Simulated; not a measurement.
**H₆NPSSi: a spread of methods and bases**

How do the results and run time of H₆NPSSi respond when the settings are drawn wide?

The runs use an electronic-structure code, Gaussian basis; the settings change from run to run.

## Step 1: The relaxed structure

The geometry comes from an earlier relaxation with PBE0-D4 in a triple-zeta def2 set; it is a stationary point, not always the lowest conformer.

SMILES `NPS[SiH3]`, 10 atoms, charge 0, spin multiplicity 1.

Atoms are counted from 1 here; the program's logs count them from 0.

Bond lengths: N1–P2 1.685 Å, N1–H5 1.008 Å, N1–H6 1.010 Å, P2–S3 2.152 Å, P2–H7 1.416 Å, S3–Si4 2.132 Å, Si4–H8 1.484 Å, Si4–H9 1.485 Å, Si4–H10 1.487 Å. Angles: P2–N1–H5 114.8°, P2–N1–H6 119.9°, H5–N1–H6 111.6°, N1–P2–S3 107.9°, N1–P2–H7 96.9°, S3–P2–H7 92.4°, P2–S3–Si4 95.7°, S3–Si4–H8 111.4°, S3–Si4–H9 106.9°, S3–Si4–H10 110.6°, H8–Si4–H9 109.9°, H8–Si4–H10 108.7°, H9–Si4–H10 109.4°.

## Step 2: B97M-V/cc-pVTZ

Options: density fitting with def2-universal-jkfit.

in.yaml reads:

```yaml
crystal:
  periodic: [false, false, false]
  atoms:
    - {symbol: N, position_ang: [-0.194347, 2.018762, -0.852069]}
    - {symbol: P, position_ang: [0.464448, 0.507272, -1.199862]}
    - {symbol: S, position_ang: [1.255625, -0.305860, 0.628416]}
    - {symbol: Si, position_ang: [-0.305183, -1.729372, 0.919662]}
    - {symbol: H, position_ang: [-1.180247, 2.011493, -0.640123]}
    - {symbol: H, position_ang: [0.308005, 2.662541, -0.258097]}
    - {symbol: H, position_ang: [1.737234, 0.967691, -1.616608]}
    - {symbol: H, position_ang: [-0.290724, -2.772998, -0.135614]}
    - {symbol: H, position_ang: [-0.078847, -2.351678, 2.248466]}
    - {symbol: H, position_ang: [-1.632763, -1.059050, 0.908629]}
basis:
  gaussian: {orbitals: cc-pVTZ, fitting: {mean_field: def2-universal-jkfit}}
hamiltonian: {xc: {name: B97M-V}}
```

On the command line:

```console
$ dft run in.yaml --threads 2 --pin off --events-out ev --progress --plain --max-ram 4352MiB
```

The log of the run, shortened:

```text
Functional definition: B97M-V
  name "B97M-V"
  cite "Mardirossian & Head-Gordon, J. Chem. Phys. 142, 074111 (2015) doi:10.1063/1.4907719"
  cite "Becke, J. Chem. Phys. 107, 8554 (1997) doi:10.1063/1.475007"
  cite "Vydrov & Van Voorhis, J. Chem. Phys. 133, 244103 (2010) doi:10.1063/1.3521275"
  # Of w^i u^j: cxij and so on, Table III.
[...]
  gx(w, u) = cx00 + cx01*u + cx02*u^2 + (cx10 + cx11*u)*w
  gss(w, u) = css00 + css02*u^2 + css10*w + (css32*w^3 + css42*w^4)*u^2
  gos(w, u) = cos00 + cos01*u + cos03*u^3 + cos10*w + cos32*w^3*u^2
[...]
      + integral(e_c_pw_mod_opposite_spin*gos(b97_w_opposite, b97_u_opposite)) + vv10(b, c)
569 factors; integrals over basis functions are off by at most 1.1e0 eV
[...]
mean field -29585.15546386 eV, -1087.2344097584 hartree, gradient 2.4e-5 eV, S^2 0.000000; 0 other end points of the search recorded, 0 dependent functions left out
reference -29585.15552650 eV, -1087.2344120603 hartree; 29, 29 occupied and 187, 187 virtual orbitals, 569 factors
Total energy: -29585.15552650 eV, -1087.2344120603 hartree
```

Wall time 9.5 s (2 threads of Intel Xeon Platinum 8375C at 2.90GHz, shared host); peak memory 0.34 GiB.

## Step 3: BCCD(T)/def2-SVPD

This run has correlated electrons set to all, 4 DIIS vectors, high accuracy.

Edit in.yaml of step 2 so:

```diff
@@ -14,3 +14,5 @@
 basis:
-  gaussian: {orbitals: cc-pVTZ, fitting: {mean_field: def2-universal-jkfit}}
-hamiltonian: {xc: {name: B97M-V}}
+  gaussian: {orbitals: def2-SVPD}
+hamiltonian: {xc: {name: HF}}
+correlation: {method: bccd_t, electrons: all, diis_vectors: 4}
+accuracy: high
```

Same command.

The log of the run, shortened:

```text
Functional definition: HF
  name "HF"
  cite "Fock, Z. Phys. 61, 126 (1930) doi:10.1007/BF01340294"
  parent pbe
[...]
2852 factors; integrals over basis functions are off by at most 3.8e-9 eV
[...]
mean field -29519.72636809 eV, -1084.8299348383 hartree, gradient 4.2e-8 eV, S^2 0.000000; 0 other end points of the search recorded, 0 dependent functions left out
reference -29519.72636809 eV, -1084.8299348383 hartree; 29, 29 occupied and 114, 114 virtual orbitals, 2852 factors
second order -16.12924290 eV of doubles, -0.00000000 eV of singles
cycle   1  -17.09635691 eV  change   -9.7e-1 eV  update   1.0e-1
[...]
cycle  24  -17.63628076 eV  change   2.6e-11 eV  update   3.1e-9
perturbative correction -0.65238242 eV, -0.0239746117 hartree
Total energy: -29538.01503127 eV, -1085.5020308136 hartree
```

Run time: 5.1 min. Hardware: 2 threads of Intel Xeon Platinum 8375C at 2.90GHz, shared host; peak memory 3.6 GiB.

## Step 4: wPBEh/6-31G*

This run has multiplicity 3, restricted open-shell orbitals, density fitting with cc-pVTZ-jkfit, high accuracy.

Edit in.yaml of step 3 so:

```diff
@@ -14,5 +14,5 @@
 basis:
-  gaussian: {orbitals: def2-SVPD}
-hamiltonian: {xc: {name: HF}}
-correlation: {method: bccd_t, electrons: all, diis_vectors: 4}
+  gaussian: {orbitals: "6-31G*", fitting: {mean_field: cc-pVTZ-jkfit}}
+magnetization: {spin_polarized: false, initial_magnetization: 2}
+hamiltonian: {xc: {name: wPBEh}}
 accuracy: high
```

Launched as before.

The log of the run, shortened:

```text
Functional definition: wPBEh
  name "wPBEh"
  cite "Heyd, Scuseria & Ernzerhof, J. Chem. Phys. 118, 8207 (2003) doi:10.1063/1.1564060"
  cite "Krukau, Vydrov, Izmaylov & Scuseria, J. Chem. Phys. 125, 224106 (2006) doi:10.1063/1.2404663"
  cite "Heyd & Scuseria, J. Chem. Phys. 120, 7274 (2004) doi:10.1063/1.1668634"
  cite "Ernzerhof & Perdew, J. Chem. Phys. 109, 3313 (1998) doi:10.1063/1.476928"
  cite "Perdew, Burke & Ernzerhof, Phys. Rev. Lett. 77, 3865 (1996) doi:10.1103/PhysRevLett.77.3865"
  parent pbe
[...]
622 factors; integrals over basis functions are off by at most 1.5e-1 eV
622 factors; integrals over basis functions are off by at most 2.2e-10 eV
[...]
mean field -29572.98570413 eV, -1086.7871793370 hartree, gradient 1.5e-8 eV, S^2 2.000000; 10 other end points of the search recorded, 0 dependent functions left out
reference -29572.98570788 eV, -1086.7871794749 hartree; 30, 28 occupied and 54, 56 virtual orbitals, 622 factors
Total energy: -29572.98570788 eV, -1086.7871794749 hartree
```

Run time: 12 s. Hardware: 2 threads of Intel Xeon Platinum 8375C at 2.90GHz, shared host; peak memory 0.42 GiB.

## Step 5: wB97M-V/cc-pVTZ-DK

This run has unrestricted orbitals, atoms shaken by 0.15 Å.

in.yaml reads:

```yaml
crystal:
  periodic: [false, false, false]
  atoms:
    - {symbol: N, position_ang: [-0.258627, 2.008737, -0.824803]}
    - {symbol: P, position_ang: [0.442422, 0.688002, -1.174353]}
    - {symbol: S, position_ang: [1.343835, -0.334302, 0.940176]}
    - {symbol: Si, position_ang: [-0.373377, -1.529342, 0.851534]}
    - {symbol: H, position_ang: [-1.291191, 2.029772, -0.407432]}
    - {symbol: H, position_ang: [0.123203, 2.726154, 0.039520]}
    - {symbol: H, position_ang: [1.471889, 0.809454, -1.730771]}
    - {symbol: H, position_ang: [-0.250753, -2.813059, -0.173101]}
    - {symbol: H, position_ang: [-0.261135, -2.370675, 2.572254]}
    - {symbol: H, position_ang: [-1.695195, -1.148275, 0.723400]}
basis:
  gaussian: {orbitals: cc-pVTZ-DK}
magnetization: {spin_polarized: true, initial_magnetization: 0}
hamiltonian: {xc: {name: wB97M-V}}
output: {forces: true}
```

The command is unchanged.

The log of the run, shortened:

```text
Functional definition: wB97M-V
  name "wB97M-V"
  cite "Mardirossian & Head-Gordon, J. Chem. Phys. 144, 214110 (2016) doi:10.1063/1.4952647"
  cite "Becke, J. Chem. Phys. 107, 8554 (1997) doi:10.1063/1.475007"
  cite "Vydrov & Van Voorhis, J. Chem. Phys. 133, 244103 (2010) doi:10.1063/1.3521275"
  # Of w^i u^j: cxij and so on, Table III.
[...]
  gx(w, u) = 1 - cx + cx01*u + cx10*w
  gss(w, u) = css00 + css04*u^4 + css10*w + css20*w^2 + css43*w^4*u^3
  gos(w, u) = cos00 + cos10*w + (cos20 + cos21*u)*w^2 + (cos60 + cos61*u)*w^6
[...]
      + integral(e_c_pw_mod_opposite_spin*gos(b97_w_opposite, b97_u_opposite)) + vv10(b, c)
1370 factors; their error is unknown
295 factors; integrals over basis functions are off by at most 1.8e-5 eV
[...]
Relativity: scalar
Atom 0 at    -0.258627     2.008737    -0.824803 Å, force    -3.676037     8.615465     6.702325 eV/Å
Atom 1 at     0.442422     0.688002    -1.174353 Å, force    -6.297331    -8.561782     4.227307 eV/Å
Atom 2 at     1.343835    -0.334302     0.940176 Å, force    -0.790501     1.502932    -2.117314 eV/Å
Atom 3 at    -0.373377    -1.529342     0.851534 Å, force     2.395275    -4.918039     2.085055 eV/Å
Atom 4 at    -1.291191     2.029772    -0.407432 Å, force     2.738017    -0.992312    -1.999206 eV/Å
Atom 5 at     0.123203     2.726154     0.039520 Å, force    -0.395701    -2.228189    -3.491655 eV/Å
Atom 6 at     1.471889     0.809454    -1.730771 Å, force     8.269555     2.186431    -3.631677 eV/Å
Atom 7 at    -0.250753    -2.813059    -0.173101 Å, force    -0.033715     1.756439     1.191066 eV/Å
Atom 8 at    -0.261135    -2.370675     2.572254 Å, force    -0.334686     1.357998    -2.774909 eV/Å
Atom 9 at    -1.695195    -1.148275     0.723400 Å, force    -1.874877     1.281057    -0.190992 eV/Å
Dipole moment:    -0.225261     0.975667    -0.398229 e Å
```

Run time: 26 s. Hardware: 2 threads of Intel Xeon Platinum 8375C at 2.90GHz, shared host; peak memory 1.1 GiB.

Largest force 11.518 eV/Å, dipole 5.18 D, ⟨S²⟩ 0.000.

## Step 6: B97/cc-pVDZ

in.yaml reads:

```yaml
crystal:
  periodic: [false, false, false]
  atoms:
    - {symbol: N, position_ang: [-0.194347, 2.018762, -0.852069]}
    - {symbol: P, position_ang: [0.464448, 0.507272, -1.199862]}
    - {symbol: S, position_ang: [1.255625, -0.305860, 0.628416]}
    - {symbol: Si, position_ang: [-0.305183, -1.729372, 0.919662]}
    - {symbol: H, position_ang: [-1.180247, 2.011493, -0.640123]}
    - {symbol: H, position_ang: [0.308005, 2.662541, -0.258097]}
    - {symbol: H, position_ang: [1.737234, 0.967691, -1.616608]}
    - {symbol: H, position_ang: [-0.290724, -2.772998, -0.135614]}
    - {symbol: H, position_ang: [-0.078847, -2.351678, 2.248466]}
    - {symbol: H, position_ang: [-1.632763, -1.059050, 0.908629]}
basis:
  gaussian: {orbitals: cc-pVDZ}
hamiltonian: {xc: {name: B97}}
```

Launched as before.

The log of the run, shortened:

```text
Functional definition: B97
  name "B97"
  cite "Becke, J. Chem. Phys. 107, 8554 (1997) doi:10.1063/1.475007"
[...]
      + integral(e_c_pw_opposite_spin*poly(b97_u_opposite, cos0, cos1, cos2))
962 factors; integrals over basis functions are off by at most 1.3e-3 eV
[...]
mean field -29586.27164995 eV, -1087.2754288403 hartree, gradient 4.8e-5 eV, S^2 0.000000; 0 other end points of the search recorded, 0 dependent functions left out
reference -29586.27167398 eV, -1087.2754297236 hartree; 29, 29 occupied and 69, 69 virtual orbitals, 962 factors
Total energy: -29586.27167398 eV, -1087.2754297236 hartree
```

Run time: 4.7 s. Hardware: 2 threads of Intel Xeon Platinum 8375C at 2.90GHz, shared host; peak memory 0.26 GiB.

## Step 7: r2SCAN50/def2-mTZVP

Options: unrestricted orbitals, atoms shaken by 0.03 Å, D3(BJ) with three-body dispersion.

in.yaml reads:

```yaml
crystal:
  periodic: [false, false, false]
  atoms:
    - {symbol: N, position_ang: [-0.185256, 2.084169, -0.861030]}
    - {symbol: P, position_ang: [0.425270, 0.500257, -1.181365]}
    - {symbol: S, position_ang: [1.227354, -0.301285, 0.626977]}
    - {symbol: Si, position_ang: [-0.312122, -1.733905, 0.903863]}
    - {symbol: H, position_ang: [-1.143852, 1.979354, -0.589455]}
    - {symbol: H, position_ang: [0.274497, 2.668236, -0.263641]}
    - {symbol: H, position_ang: [1.688742, 0.988095, -1.631440]}
    - {symbol: H, position_ang: [-0.300249, -2.723741, -0.078273]}
    - {symbol: H, position_ang: [-0.025390, -2.369290, 2.265350]}
    - {symbol: H, position_ang: [-1.683654, -1.104066, 0.824910]}
basis:
  gaussian: {orbitals: def2-mTZVP}
magnetization: {spin_polarized: true, initial_magnetization: 0}
hamiltonian: {xc: {name: r2SCAN50}, dispersion: d3bjatm}
output: {forces: true}
```

Same command.

The log of the run, shortened:

```text
Functional definition: r2SCAN50
  name "r2SCAN50"
  cite "Bursch, Neugebauer, Ehlert & Grimme, J. Chem. Phys. 156, 134105 (2022) doi:10.1063/5.0086040"
  cite "Furness, Kaplan, Ning, Perdew & Sun, J. Phys. Chem. Lett. 11, 8208 (2020) doi:10.1021/acs.jpclett.0c02405"
  cite "Furness, Kaplan, Ning, Perdew & Sun, J. Phys. Chem. Lett. 11, 9248 (2020) doi:10.1021/acs.jpclett.0c03077"
  parent r2scan
[...]
921 factors; integrals over basis functions are off by at most 1.1e-3 eV
[...]
mean field -29586.86559589 eV, -1087.2972559510 hartree, gradient 1.6e-5 eV, S^2 0.000000; 0 other end points of the search recorded, 0 dependent functions left out
[...]
reference -29586.86560433 eV, -1087.2972562614 hartree; 29, 29 occupied and 74, 74 virtual orbitals, 921 factors
Total energy: -29586.96952448 eV, -1087.3010752563 hartree
Atom 0 at    -0.185256     2.084169    -0.861030 Å, force    -1.599109    -3.073037    -1.786261 eV/Å
Atom 1 at     0.425270     0.500257    -1.181365 Å, force     0.683819     1.541296    -0.261093 eV/Å
Atom 2 at     1.227354    -0.301285     0.626977 Å, force    -0.032179     0.079050     0.073007 eV/Å
Atom 3 at    -0.312122    -1.733905     0.903863 Å, force    -0.442663     0.801973     2.010748 eV/Å
Atom 4 at    -1.143852     1.979354    -0.589455 Å, force    -0.141434     0.479394     0.060716 eV/Å
Atom 5 at     0.274497     2.668236    -0.263641 Å, force     1.476831     1.584241     1.740644 eV/Å
Atom 6 at     1.688742     0.988095    -1.631440 Å, force    -0.356133    -0.443421     0.027499 eV/Å
Atom 7 at    -0.300249    -2.723741    -0.078273 Å, force     0.142643    -1.253505    -1.262934 eV/Å
Atom 8 at    -0.025390    -2.369290     2.265350 Å, force    -0.342510     0.444158    -0.837905 eV/Å
Atom 9 at    -1.683654    -1.104066     0.824910 Å, force     0.610734    -0.160148     0.235579 eV/Å
Dipole moment:    -0.211532     0.133211     0.101610 e Å
```

Wall time 6.5 s (2 threads of Intel Xeon Platinum 8375C at 2.90GHz, shared host); peak memory 0.36 GiB.

Largest force 3.898 eV/Å, dipole 1.30 D, ⟨S²⟩ 0.000.

[end of part 1 of 2]
